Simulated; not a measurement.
**Ba3CaO4 (Pm-3m): single point, by script**

What energy and properties does Ba3CaO4 (Pm-3m) have at the given structure? The task is a single point, for Ba3CaO4 (Pm-3m).

Program: an electronic-structure code, driven from Python. Level of theory: DFT LDA, plane waves, PAW. These are calculated values, not measurements.

## 1. The system

Symmetry: Pm-3m, No. 221, cubic system. The conventional cell has a = 5.479 Å, b = 5.479 Å, c = 5.479 Å, α = 90.00°, β = 90.00°, γ = 90.00°. Ba (site symmetry 4/mmm) is surrounded by 6 O at 2.74 Å. Ca (site symmetry m-3m) has 6 O at 2.74 Å as nearest neighbours. O (site symmetry m-3m) is surrounded by 6 Ba at 2.74 Å. O (site symmetry 4/mmm) is surrounded by 4 Ba at 2.74 Å and 2 Ca at 2.74 Å.

No structure file is read: the coordinates are typed or built in the script.

## 2. Script

scf_ba3cao4.py

```python
"""Self-consistent field of Ba3CaO4 at the given structure."""

from pathlib import Path
import json
import warnings

import dft
import numpy as np
from pymatgen.core import Structure

warnings.simplefilter("ignore", dft.DeckWarning)

structure = (
    dft.Lattice.cubic(5.478772)
    .space_group(221)
    .atom("Ba", (0.0, 0.0, 0.5))
    .atom("Ca", (0.5, 0.5, 0.5))
    .atom("O", (0.0, 0.0, 0.0))
    .atom("O", (0.5, 0.5, 0.0))
)

# the calculation
setup = structure.calculation()
setup = setup.occupations("Fixed")
setup = setup.kpoints(spacing=0.44).pseudopotentials("paw")
setup = setup.functional(dft.Functional.LDA)
setup = setup.basis(470).band_table()
result = setup.run()
summary = result.report

n_atoms = len(summary["lattice"]["sites"])
print("F =", round(summary["free_energy_ev"], 4), "eV for", n_atoms, "atoms")
print("E(sigma -> 0) =", round(summary["energy_sigma0_ev"], 4), "eV, TS =", round(summary["entropy_ts_ev"], 5), "eV")
print("closed by", summary["closed_by"], "after", summary["n_iterations"], "iterations")

lines = ["| quantity | value |", "|---|---|"]
lines.append(f"| free energy per atom | {summary['free_energy_ev'] / len(result.lattice.sites):.4f} eV |")
lines.append(f"| Fermi level | {summary['fermi_energy_ev']:.3f} eV |")
lines.append(f"| volume per atom | {summary['setup']['cell_volume_ang3'] / len(result.lattice.sites):.3f} A^3 |")
lines.append(f"| valence electrons | {summary['n_electrons']:g} |")
Path("summary.md").write_text("\n".join(lines) + "\n")

final = Structure(result.lattice.cell_ang, [s.symbol for s in result.lattice.sites], [s.position_frac for s in result.lattice.sites])
distances = np.array([n.nn_distance for shell in final.get_all_neighbors(5.0) for n in shell])
values, counts = np.unique(distances.round(2), return_counts=True)
print("distance (A)  neighbours per atom")
for value, count in list(zip(values, counts))[:14]:
    print(f"{value:10.2f} {count / len(final):10.2f}")

# band edges over the mesh points; the true edges can lie between them
levels = np.array(summary["eigenvalues_ev"])
filled = round(summary["n_electrons"] / 2)
top, bottom = levels[:, filled - 1], levels[:, filled]
print("top of band", filled, "at k =", summary["kpoints_frac"][top.argmax()], f"{top.max():.4f} eV")
print("bottom of band", filled + 1, "at k =", summary["kpoints_frac"][bottom.argmin()], f"{bottom.min():.4f} eV")
print(f"gap by band count {bottom.min() - top.max():.3f} eV, least direct gap {(bottom - top).min():.3f} eV")

keep = ["free_energy_ev", "energy_sigma0_ev", "fermi_energy_ev", "n_iterations", "converged", "magnetization_mub", "n_kpoints"]
with open("ba3cao4.json", "w") as handle:
    json.dump({key: summary[key] for key in keep}, handle, indent=1)
```

## 3. Launch

Launch:

```sh
python scf_ba3cao4.py
```

Output:

```text
F = -21342.999 eV for 8 atoms
E(sigma -> 0) = -21342.999 eV, TS = 0.0 eV
closed by deck_thresholds after 8 iterations
distance (A)  neighbours per atom
      2.74       6.00
      3.87      12.00
      4.74       8.00
top of band 32 at k = [0.0, 0.0, 0.0] 7.5699 eV
bottom of band 33 at k = [0.0, 0.0, 0.0] 9.6316 eV
gap by band count 2.062 eV, least direct gap 2.062 eV
```

Wall time 1.7 s (1 thread of Intel Xeon 6975P-C (Granite Rapids), shared host); peak memory 0.48 GiB.

File ba3cao4.json afterwards:

```json
{
 "free_energy_ev": -21342.99898082052,
 "energy_sigma0_ev": -21342.99898082052,
 "fermi_energy_ev": 7.569906486769767,
 "n_iterations": 8,
 "converged": true,
 "magnetization_mub": 0.0,
 "n_kpoints": 4
}
```

File summary.md afterwards:

```text
| quantity | value |
|---|---|
| free energy per atom | -2667.8749 eV |
| Fermi level | 7.570 eV |
| volume per atom | 20.557 A^3 |
| valence electrons | 64 |
```

Lines on the test bed's own set-up are left out of the output.

## 4. The run's own record

From the engine's report, whether the script printed it or not:

```
                                                                  item         value
                                                     SCF cycles in all             8
                                                       k-points solved             4
                                                           plane waves          3791
                                                                 bands            40
                                                     valence electrons            64
                                                      free energy (eV)  -21342.99898
                                                      Fermi level (eV)         7.570
lowest empty less highest filled level on the mesh, by band count (eV)         2.062
```

## 5. The same input on the command line

Run from a file, the same calculation prints its log.

input.yaml

```yaml
crystal:
  lattice: { bravais: cubic, a: 5.478772 }
  space_group: 221
  atoms:
    - { symbol: Ba, position: [0.0, 0.0, 0.5] }
    - { symbol: Ca, position: [0.5, 0.5, 0.5] }
    - { symbol: O, position: [0.0, 0.0, 0.0] }
    - { symbol: O, position: [0.5, 0.5, 0.0] }
basis:
  ecutwfc: 470.0
kpoints:
  mp_grid: { kspacing: 0.44 }
hamiltonian:
  xc: lda
  pseudopotentials: { kind: paw }
scf:
  occupations: { method: fixed }
output:
  eigenvalues: true
```

Launch:

```sh
dft run input.yaml --threads 1 --pin off --max-ram 3072MiB --backend cpu --events-out ev --progress --plain --runs-dir out
```

Output, cut to the lines that bear on the results:

```text
Warning: RAYON_NUM_THREADS=1 ignored (pool sized by the plan → 1); use --threads N
crystal.space_group: 221 is read as Pm-3m: the typed cell holds Ba3Ca1O4 (Ba 3d, Ca 1b, O 1a, O 3c). Least distances (Å): Ba–Ba 3.874, Ba–Ca 3.874, Ba–O 2.739, Ca–Ca 5.479, Ca–O 2.739, O–O 3.874
[...]
Pseudopotentials: kind: paw
Pseudopotential: Ba, paw, valence charge 10, recommended cutoff 420 eV (normal), Ba.paw
Pseudopotential: Ca, paw, valence charge 10, recommended cutoff 420 eV (normal), Ca.paw
Pseudopotential: O, paw, valence charge 6, recommended cutoff 420 eV (normal), O.paw
Functional definition: SPW92
[...]
Crystal: 8 atoms, lattice volume = 164.456 Å³
Basis set: ecut = 470 eV, 3791 PW (Γ)
Bands: 40, of which v1, the nominal top of the filled ones, is band 32 counted from 1 (31 counted from 0)
Symmetry: 48 space group operations
Space group: Pm-3m (ITA 221), of the structure as read, at distance tolerance 5.5e-5 Å
k-points: 4 of 27
[...]
SCF iter   1: F=—  HF=-21343.080991 eV  |F-HF|=—  |Δ(HF+E_count)|=         —  Δρ=1.49e-2  dr2=4.04e-1  ethr=1.77e-3  ⟨swp⟩=6.0  Hψ=604  notcnv=0  defer=19
[...]
SCF iter   8: F=-21342.998981 eV  HF=-21342.998981 eV  |F-HF|=7.20e-9  |Δ(HF+E_count)|=   1.64e-8  Δρ=2.82e-6  dr2=1.83e-8  ethr=1.56e-10  ⟨swp⟩=16.2  Hψ=936  notcnv=0
[...]
SCF converged after 8 iterations
Free energy (F): -21342.998981 eV
[...]
E sigma→0 (E₀):  -21342.998981 eV
Fermi energy:    7.569906 eV
[...]
--- Band table (eV) ---
[...]
```

Run time: 1.3 s. Hardware: 1 thread of Intel Xeon 6975P-C (Granite Rapids), shared host; peak memory 0.41 GiB.

Script and command line differ by 0.000 meV in the energy.

## 6. Results

| quantity | value |
| --- | --- |
| free energy | -21342.9990 eV (-2667.8749 eV/atom) |
| gap on the mesh | 2.06 eV |

**Reading.** On the mesh the gap is 2.06 eV; the true edges may lie between its points. Spin-orbit coupling is left out, which matters for the heavy elements here. Along an axis with an odd division the mesh misses the point at one half; a gap read on a finite mesh is an upper bound on this functional's gap. The computed bands are complete only to about 4.5 eV above the Fermi level. The structure comes from a database of computed cells and needn't be a stable or known phase. Gaps and levels are Kohn-Sham values on a finite set of k-points, without spin-orbit coupling.
